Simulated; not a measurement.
The system is YbPd2.

```
Yb Pd
1.0
    -1.92664    1.92664    4.34228
     1.92664   -1.92664    4.34228
     1.92664    1.92664   -4.34228
Yb Pd
1 2
Direct
  0.00000 0.00000 0.00000
  0.25000 0.75000 0.50000
  0.75000 0.25000 0.50000
```

The cell comes from a database or a generator and needn't be the stable form of this composition.

* Program: an electronic-structure code
* Task: single point
* Functional: PBE
* Potentials or basis: built-in PAW
* Cutoff: 420 eV (not typed: the program's choice for these potentials)
* k mesh: 10 × 10 × 10
* Occupations: fermi-dirac, width 0.05 eV
* Spin: collinear spin, ferromagnetic start
* Starting moments: [1.0, 0.0, 0.0] μB

On this cell: pressure 1.9 GPa; largest force under 0.003 eV/Å; net moment 0.28 μB per cell; site moments Yb +0.27; Pd +0.01 μB; band gap on the k mesh none (metal or under the smearing width).

The same run follows on a disturbed copy (atoms moved at random, drawn with an rms of 0.05 Å):

```
Yb Pd
1.0
    -1.92664    1.92664    4.34228
     1.92664   -1.92664    4.34228
     1.92664    1.92664   -4.34228
Yb Pd
1 2
Direct
  0.00171 0.02153 0.02528
  0.23344 0.72945 0.47042
  0.76261 0.25765 0.52113
```

Problem. What does the disturbed cell give?

Solution. The energy (extrapolated to zero smearing) moves by +25.3 meV/atom; pressure 2.6 GPa; largest force 1.022 eV/Å; net moment 0.27 μB per cell; site moments Yb +0.26; Pd +0.01 μB; band gap on the k mesh none (metal or under the smearing width).

Forces on the atoms (eV/Å):
```
Yb  -0.287 -0.016 -0.111
Pd   0.774  0.653  0.133
Pd  -0.487 -0.637 -0.021
```

Stress tensor (GPa, compression positive):
```
 2.59  0.90  1.01
 0.90  2.16 -1.08
 1.01 -1.08  3.06
```

Caveats: spin-orbit coupling is left out, which moves the levels of the heavy elements; without U or exact exchange the f levels are misplaced, which can close gaps and shift moments and volumes.

Run times: of two timed runs behind this (PBE single point; inputs of 3 atoms), the shorter took 31 s of wall time and the longer 7.3 min, on 2 threads of Arm Neoverse V1. Launch command: `dft run input.yaml --threads 2 --pin off --max-ram 5120MiB --backend cpu --events-out ev --progress --plain --runs-dir out`. The hosts were shared, so the times are rough. The program was a development build.
